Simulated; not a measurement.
**ThAs: response to a displaced atom**

ThAs is deformed so: atom 2 (As) moved by (0.000, 0.000, 0.120) Å. What stress and forces result, by LAPW, PAW and all-electron datasets made for the crystal?

Method: DFT PBE, scalar-relativistic.

### 1 The system as given

The structure is cubic, space group Fm-3m (No. 225). Conventional cell: a = 5.972 Å, b = 5.972 Å, c = 5.972 Å, α = 90.00°, β = 90.00°, γ = 90.00°. Around Th (site symmetry m-3m) lie 6 As at 2.99 Å. As (site symmetry m-3m) is surrounded by 6 Th at 2.99 Å.

Coordinates:

```cif
data_structure
_symmetry_space_group_name_H-M 'Fm-3m'
_symmetry_Int_Tables_number 225
_cell_length_a 5.9720
_cell_length_b 5.9720
_cell_length_c 5.9720
_cell_angle_alpha 90.000
_cell_angle_beta 90.000
_cell_angle_gamma 90.000
_cell_volume 212.99
loop_
_atom_site_label
_atom_site_type_symbol
_atom_site_symmetry_multiplicity
_atom_site_Wyckoff_symbol
_atom_site_fract_x
_atom_site_fract_y
_atom_site_fract_z
_atom_site_occupancy
Th1 Th 4 a 0.00000 0.00000 0.00000 1
As1 As 4 b 0.50000 0.00000 0.00000 1
```

The file gives the conventional cell by its symmetry; the runs use the cell typed in the input.

Atoms are numbered in the order of the input: Th1, As2.

### 2 After the deformation

Space group Fm-3m before, I4mm after.

### 3 LAPW, all electrons

input.yaml reads:

```yaml
crystal:
  lattice:
    - [0.0, 2.986, 2.986]
    - [2.986, 0.0, 2.986]
    - [2.986, 2.986, 0.0]
  atoms:
    - { symbol: Th, position: [0.0, 0.0, 0.0] }
    - { symbol: As, position: [0.5200937709, 0.5200937709, 0.4799062291] }
kpoints:
  mp_grid: { grid: [10, 10, 10] }
scf:
  occupations: { method: fermi_dirac, width: 0.08 }
hamiltonian:
  xc: pbe
  pseudopotentials: { kind: all_electron, lapw: { basis_error: 0.00025 } }
output:
  forces: true
  stress: true
  eigenvalues: true
```

The program printed:

```text
LAPW: plane waves up to 8.121 Å⁻¹, error target 2.5e-4 eV per atom; small_component_spin mean_spin; As in spheres of 1.406 Å, 23 of its electrons in bands, Dirac shells []; Th in spheres of 1.460 Å, 44 of its electrons in bands, Dirac shells []
Engine: dft
Pseudopotentials: kind: all_electron
Pseudopotential: Th, LAPW, valence charge 44, Koelling and Harmon's equation, gaussian nucleus
Pseudopotential: As, LAPW, valence charge 23, Koelling and Harmon's equation, gaussian nucleus
Functional definition: PBE
  parameter kappa = 0.804
  parameter beta = 0.06672455060314922
  exchange = pbe_x(kappa = kappa, mu = beta*pi^2/3)
  correlation = pbe_c(beta = beta)
Crystal: 2 atoms, lattice volume = 53.248 Å³
Basis set: ecut = 251.2443249786403 eV, 531 PW (Γ), exchange–correlation at level 2
Bands: 41, of which v1, the nominal top of the filled ones, is band 34 counted from 1 (33 counted from 0)
Symmetry: 8 space group operations
Space group: I4mm (ITA 107), of the structure as read, at distance tolerance 3.8e-5 Å
k-points: 102 of 1000 (time reversal used)
Non-local potential: Th, projectors of the file, none
Non-local potential: As, projectors of the file, none
Initial density: superposition of atomic densities (chi_scale 0.1, normalization cell, long waves kept (reshape's long-wave potential 0.00 eV rms))
Initial wavefunctions: plane waves of lowest kinetic energy (no species holds an atomic orbital)
Functional: x = pbe(κ = 0.804, μ = 0.2195149727645171), c = pbe(β = 0.06672455060314922)
iter 1 solved again at ethr=8.61e-4 eV; its pass at ethr=1.00e-1 eV (dr2=5.77e-1 eV) is discarded
SCF iter   1: F=—  HF=-780829.600220 eV  |F-HF|=—  |Δ(HF+E_count)|=         —  Δρ=2.29e-2  dr2=5.77e-1  ethr=8.61e-4  ⟨swp⟩=2.0  Hψ=25617  notcnv=0
preconditioner: auto → Kerker (q_TF=auto, 2.835 Å⁻¹)  [metal: Δε(μ)=0.007 eV  Ē_g=11.798 eV  σ=0.080 eV  W_gap=0.02  n_scr=14 (ndim 8)  ℏωp=19.7 eV  f_vac=0.000  D(μ)=1.39/eV (n_scr^D=14)]
SCF iter   2: F=—  HF=-780829.527619 eV  |F-HF|=—  |Δ(HF+E_count)|=   7.26e-2  Δρ=1.75e-2  dr2=3.66e-1  ethr=8.61e-4  ⟨swp⟩=2.0  Hψ=12231  notcnv=0
iter 3 solved again at ethr=2.84e-5 eV; its pass at ethr=5.47e-4 eV (dr2=1.90e-2 eV) is discarded
SCF iter   3: F=—  HF=-780829.463925 eV  |F-HF|=—  |Δ(HF+E_count)|=   6.37e-2  Δρ=4.46e-3  dr2=1.90e-2  ethr=2.84e-5  ⟨swp⟩=2.0  Hψ=21058  notcnv=0
SCF iter   4: F=—  HF=-780829.463874 eV  |F-HF|=—  |Δ(HF+E_count)|=   5.10e-5  Δρ=4.91e-3  dr2=3.24e-2  ethr=2.83e-5  ⟨swp⟩=2.4  Hψ=12739  notcnv=0
SCF iter   5: F=—  HF=-780829.459860 eV  |F-HF|=—  |Δ(HF+E_count)|=         —  Δρ=2.11e-3  dr2=6.02e-3  ethr=2.83e-5  ⟨swp⟩=2.0  Hψ=12105  notcnv=0
the basis was enlarged: its passes take 466.5 KiB over the memory plan, 1 of 1 planned eigensolver slots
SCF iter   6: F=—  HF=-780829.458443 eV  |F-HF|=—  |Δ(HF+E_count)|=   1.42e-3  Δρ=6.55e-4  dr2=4.59e-4  ethr=8.98e-6  ⟨swp⟩=2.0  Hψ=12586  notcnv=0
SCF iter   7: F=—  HF=-780829.458417 eV  |F-HF|=—  |Δ(HF+E_count)|=   2.66e-5  Δρ=2.33e-4  dr2=3.75e-5  ethr=6.85e-7  ⟨swp⟩=2.0  Hψ=12669  notcnv=0
SCF iter   8: F=—  HF=-780829.458418 eV  |F-HF|=—  |Δ(HF+E_count)|=   1.40e-6  Δρ=6.60e-5  dr2=3.08e-6  ethr=5.60e-8  ⟨swp⟩=2.0  Hψ=12671  notcnv=0
SCF iter   9: F=-780829.458418 eV  HF=-780829.458418 eV  |F-HF|=5.83e-8  |Δ(HF+E_count)|=   2.19e-7  Δρ=1.34e-5  dr2=7.16e-8  ethr=4.59e-9  ⟨swp⟩=3.0  Hψ=12908  notcnv=0
SCF 1 converged in 9 iterations: F = -780829.458418 eV  dr2 = 7.16e-8
SCF converged after 9 iterations
Free energy (F): -780829.458418 eV
Harris-Foulkes:  -780829.458418 eV  (|F-HF|=5.83e-8)
Internal energy: -780829.430141 eV  (E = F + TS)
E sigma→0 (E₀):  -780829.444280 eV
Entropy (-TS):   -0.028277 eV (-14.138 meV/atom)
Fermi energy:    17.456877 eV
--- Per-component energies (eV) ---
  E_band       = -7561.140243
  E_kinetic    = 921787.136597
  E_xc         = -14722.152393
  E_electrostatic = -1687894.414345  (all electrons and nuclei)
  E_smearing   = -0.028277  (= −TS)
  E_closure    = 0.000000  (closes the sum)
  E_atoms      = -780814.841556  (free atoms, spherical and without spin; not in F)
  Σ components = -780829.458418   (vs F -780829.458418, Δ=0.00e0)
  Basis errors (estimates in eV, not in F): energy 1.4e-4 per atom: plane waves 1.3e-4 (6.7e-5 summed), levels above the bands 9.0e-17, relativity 4.2e-8, radial functions 1.2e-5, core shells 4.8e-10; eigenvalues (radial functions only) 2.5e-7; not estimated: angular momenta, meshes, grids; target (lapw.basis_error) 2.5e-4; muffin-tin radii As 1.406 Å, Th 1.460 Å
--- Forces (eV/Å), atoms counted from 1 ---
  atom   1  Th     0.00000000     0.00000000     0.97193251
  atom   2  As    -0.00000000     0.00000000    -0.97201912
  max |Σ_I F_I| component: 8.66e-5 eV/Å
--- Stress (GPa, compression-positive) ---
        2.055905       0.000000       0.000000
        0.000000       2.055905       0.000000
        0.000000       0.000000       3.605516
  P = ⅓ Tr σ = 2.5724 GPa (25.724 kbar)
--- Band table (eV; the first three rows and the last of 102) ---
  k-point 0: bands = ["-305.1800", "-305.1711", "-305.1708", "-305.1708", "-305.1632", "-305.1632", "-305.1615", "-258.4471", "-167.3133", "-166.2386", "-166.2386", "-166.2356", "-110.6863", "-110.6863", "-110.6855", "-66.8411", "-66.8397", "-66.8397", "-66.8381", "-66.8349", "-22.3697", "-17.7508", "-17.7499", "-17.7311", "-17.7311", "-17.7310", "-0.1379", "-0.1188", "-0.1188", "5.8005", "15.7948", "15.7948", "15.8085", "17.5932", "17.6376", "17.6376", "18.5178", "18.7530", "18.7815", "19.6427", "19.8800"]
  k-point 1: bands = ["-305.1800", "-305.1711", "-305.1708", "-305.1708", "-305.1632", "-305.1632", "-305.1615", "-258.4471", "-167.3133", "-166.2386", "-166.2386", "-166.2356", "-110.6863", "-110.6863", "-110.6855", "-66.8411", "-66.8397", "-66.8397", "-66.8381", "-66.8349", "-22.3668", "-17.7508", "-17.7500", "-17.7310", "-17.7310", "-17.7310", "-0.2278", "-0.1337", "-0.1236", "5.9833", "15.2303", "15.5298", "15.5929", "17.4963", "17.7283", "17.7477", "18.8187", "18.9613", "18.9746", "19.8830", "19.9239"]
  k-point 2: bands = ["-305.1800", "-305.1711", "-305.1708", "-305.1708", "-305.1632", "-305.1632", "-305.1615", "-258.4471", "-167.3133", "-166.2386", "-166.2386", "-166.2356", "-110.6863", "-110.6863", "-110.6855", "-66.8411", "-66.8397", "-66.8397", "-66.8381", "-66.8349", "-22.3592", "-17.7509", "-17.7502", "-17.7310", "-17.7309", "-17.7308", "-0.4689", "-0.1465", "-0.1360", "6.4573", "14.2325", "14.9957", "15.0377", "17.4499", "18.0492", "18.0587", "19.2403", "19.2672", "19.2966", "19.8920", "20.0603"]
  k-point 101: bands = ["-305.1800", "-305.1711", "-305.1708", "-305.1708", "-305.1632", "-305.1632", "-305.1615", "-258.4471", "-167.3133", "-166.2386", "-166.2386", "-166.2356", "-110.6863", "-110.6863", "-110.6855", "-66.8411", "-66.8397", "-66.8397", "-66.8380", "-66.8349", "-22.3322", "-17.7494", "-17.7455", "-17.7313", "-17.7300", "-17.7300", "-0.7704", "-0.3700", "-0.3700", "6.3471", "15.3831", "15.5014", "15.8700", "15.8700", "19.1434", "19.1799", "19.4104", "19.4104", "19.7249", "20.2456", "20.7696"]
```

Run time: 34 s. Hardware: 1 thread, shared host.

This run gives: pressure 2.57 GPa; no gap; largest force 0.972 eV/Å.

### 4 PAW on the default files

input.yaml: that of step 3 with these lines changed.

```diff
@@ -14,3 +14,3 @@
   xc: pbe
-  pseudopotentials: { kind: all_electron, lapw: { basis_error: 0.00025 } }
+  pseudopotentials: { kind: paw }
 output:
@@ -19 +19,2 @@
   eigenvalues: true
+  efg: { contact_densities: true }
```

The program printed:

```text
Th: output.efg is read without spin–orbit coupling, which moves field gradients at and beside such atoms by some per cent and up to a factor of two; PAW files take it under magnetization.noncollinear and magnetization.spin_orbit
[... 1 set-up line as earlier in the session ...]
Pseudopotentials: kind: paw
Pseudopotential: Th, paw, valence charge 12, recommended cutoff 420 eV (normal)
Pseudopotential: As, paw, valence charge 15, recommended cutoff 420 eV (normal)
[... 5 set-up lines as earlier in the session ...]
Crystal: 2 atoms, lattice volume = 53.248 Å³
Basis set: ecut = 420 eV, 1037 PW (Γ), exchange–correlation on 60×60×60 points (8 copies of the dense FFT grid, shifted against one another)
Bands: 18, of which v1, the nominal top of the filled ones, is band 14 counted from 1 (13 counted from 0)
[... 2 set-up lines as earlier in the session ...]
k-points: 102 of 1000 (time reversal used)
Non-local potential: Th, projectors of the file, l = 0: 3, l = 1: 2, l = 2: 2, l = 3: 3
Non-local potential: As, projectors of the file, l = 0: 2, l = 1: 2, l = 2: 3, l = 3: 1
PAW form: soft (Blöchl's): semilocal exchange-correlation on the pseudo side does not see the compensation charge
PAW one-centre angular grid: Th, 590 points (default); XC on 64 Gauss nodes
PAW one-centre angular grid: As, 590 points (default); XC on 64 Gauss nodes
Initial density: superposition of atomic densities (neutral atoms: chi_scale 0, normalization atom), corrected by the library's trained network
Initial wavefunctions: pseudopotential atomic-orbital guess
[... 1 set-up line as earlier in the session ...]
SCF iter   1: F=—  HF=-18092.540867 eV  |F-HF|=—  |Δ(HF+E_count)|=         —  Δρ=1.57e-3  dr2=5.29e-4  ethr=1.77e-3  ⟨swp⟩=4.1  Hψ=7374  notcnv=0
preconditioner: auto → Kerker (q_TF=auto, 2.436 Å⁻¹)  [metal: Δε(μ)=0.023 eV  Ē_g=11.282 eV  σ=0.080 eV  W_gap=0.07  n_scr=14 (ndim 8)  ℏωp=19.7 eV  f_vac=0.000  D(μ)=1.36/eV (n_scr^D=14)]
SCF iter   2: F=—  HF=-18092.541298 eV  |F-HF|=—  |Δ(HF+E_count)|=   4.31e-4  Δρ=9.01e-4  dr2=1.89e-4  ethr=1.96e-6  ⟨swp⟩=2.4  Hψ=4131  notcnv=0
SCF iter   3: F=—  HF=-18092.541462 eV  |F-HF|=—  |Δ(HF+E_count)|=   1.64e-4  Δρ=2.11e-4  dr2=2.08e-5  ethr=7.01e-7  ⟨swp⟩=2.0  Hψ=3176  notcnv=0
SCF iter   4: F=—  HF=-18092.541434 eV  |F-HF|=—  |Δ(HF+E_count)|=   2.82e-5  Δρ=9.99e-5  dr2=4.16e-6  ethr=7.72e-8  ⟨swp⟩=2.0  Hψ=3096  notcnv=0
SCF iter   5: F=—  HF=-18092.541435 eV  |F-HF|=—  |Δ(HF+E_count)|=   9.72e-7  Δρ=2.55e-5  dr2=2.98e-7  ethr=1.54e-8  ⟨swp⟩=2.0  Hψ=3123  notcnv=0
SCF iter   6: F=-18092.541435 eV  HF=-18092.541435 eV  |F-HF|=5.96e-9  |Δ(HF+E_count)|=   1.24e-7  Δρ=5.84e-6  dr2=1.77e-8  ethr=3.70e-10  ⟨swp⟩=5.3  Hψ=8127  notcnv=0
SCF 1 converged in 6 iterations: F = -18092.541435 eV  dr2 = 1.77e-8
SCF converged after 6 iterations
Free energy (F): -18092.541435 eV
Harris-Foulkes:  -18092.541435 eV  (|F-HF|=5.96e-9)
Internal energy: -18092.513117 eV  (E = F + TS)
E sigma→0 (E₀):  -18092.527276 eV
Entropy (-TS):   -0.028318 eV (-14.159 meV/atom)
Fermi energy:    13.940416 eV
--- Per-component energies (eV) ---
  E_band       = -202.166447
  E_kinetic    = 330.263151
  E_local      = -2145.775639  (includes V_loc(G=0)·N_el)
  E_nonlocal   = -511.595338
  E_hartree    = 1099.020493
  E_xc         = -469.062459
  E_vxc        = -258.163360  (∫ρ·V_xc dr)
  E_paw        = -13884.233520  (= ΣΔE_a)
  E_vpaw       = 185.064466  (= ΣTr[D̂ρ^β])
  E_aug_tail   = 0.000008  (compensation charges beyond the density's cutoff)
  E_ewald      = -2511.129813
  E_smearing   = -0.028318  (= −TS)
  E_closure    = 0.000000  (closes the sum)
  Σ components = -18092.541435   (vs F -18092.541435, Δ=0.00e0)
--- Forces (eV/Å), atoms counted from 1 ---
  atom   1  Th    -0.00000000     0.00000000     0.97202163
  atom   2  As     0.00000000     0.00000000    -0.97203499
  max |Σ_I F_I| component: 1.34e-5 eV/Å
--- Stress (GPa, compression-positive) ---
        2.012359       0.000000       0.000000
        0.000000       2.012359      -0.000000
        0.000000      -0.000000       3.562500
  P = ⅓ Tr σ = 2.5291 GPa (25.291 kbar)
--- PAW observables at the nuclei: V_zz in 10²¹ V/m², potentials from the cell's mean, atoms counted from 1 ---
  atom   1  Th V_zz =    -0.473743   η = 0.0000   by run symmetry: allowed
            electrostatic potential = -20418.468535 V   contact ρ = 31074647.010930 e/Å³
  atom   2  As V_zz =    -0.467541   η = 0.0000   by run symmetry: allowed
            electrostatic potential = -4522.656744 V   contact ρ = 235490.375781 e/Å³
--- Band table (eV; the first three rows and the last of 102) ---
  k-point 0: bands = ["-25.8918", "-21.2551", "-21.2542", "-21.2354", "-21.2354", "-21.2353", "-3.6558", "-3.6369", "-3.6369", "2.2854", "12.2787", "12.2787", "12.2923", "14.0787", "14.1229", "14.1229", "14.9968", "15.2390"]
  k-point 1: bands = ["-25.8888", "-21.2552", "-21.2543", "-21.2354", "-21.2353", "-21.2352", "-3.7458", "-3.6516", "-3.6417", "2.4682", "11.7145", "12.0140", "12.0770", "13.9808", "14.2135", "14.2329", "15.2980", "15.4451"]
  k-point 2: bands = ["-25.8812", "-21.2553", "-21.2545", "-21.2353", "-21.2352", "-21.2351", "-3.9869", "-3.6644", "-3.6540", "2.9420", "10.7168", "11.4802", "11.5222", "13.9334", "14.5333", "14.5429", "15.7196", "15.7471"]
  k-point 101: bands = ["-25.8541", "-21.2537", "-21.2498", "-21.2356", "-21.2343", "-21.2343", "-4.2880", "-3.8880", "-3.8880", "2.8311", "11.8654", "11.9865", "12.3532", "12.3532", "15.6203", "15.6572", "15.8867", "15.8867"]
```

Run time: 4.9 s. Hardware: 1 thread, shared host.

Result: pressure 2.53 GPa; no gap; largest force 0.972 eV/Å; Vzz Th1 -0.47 (η = 0.00), As2 -0.47 (η = 0.00) (10²¹ V/m²).

(Part 1 of 2 ends here.)
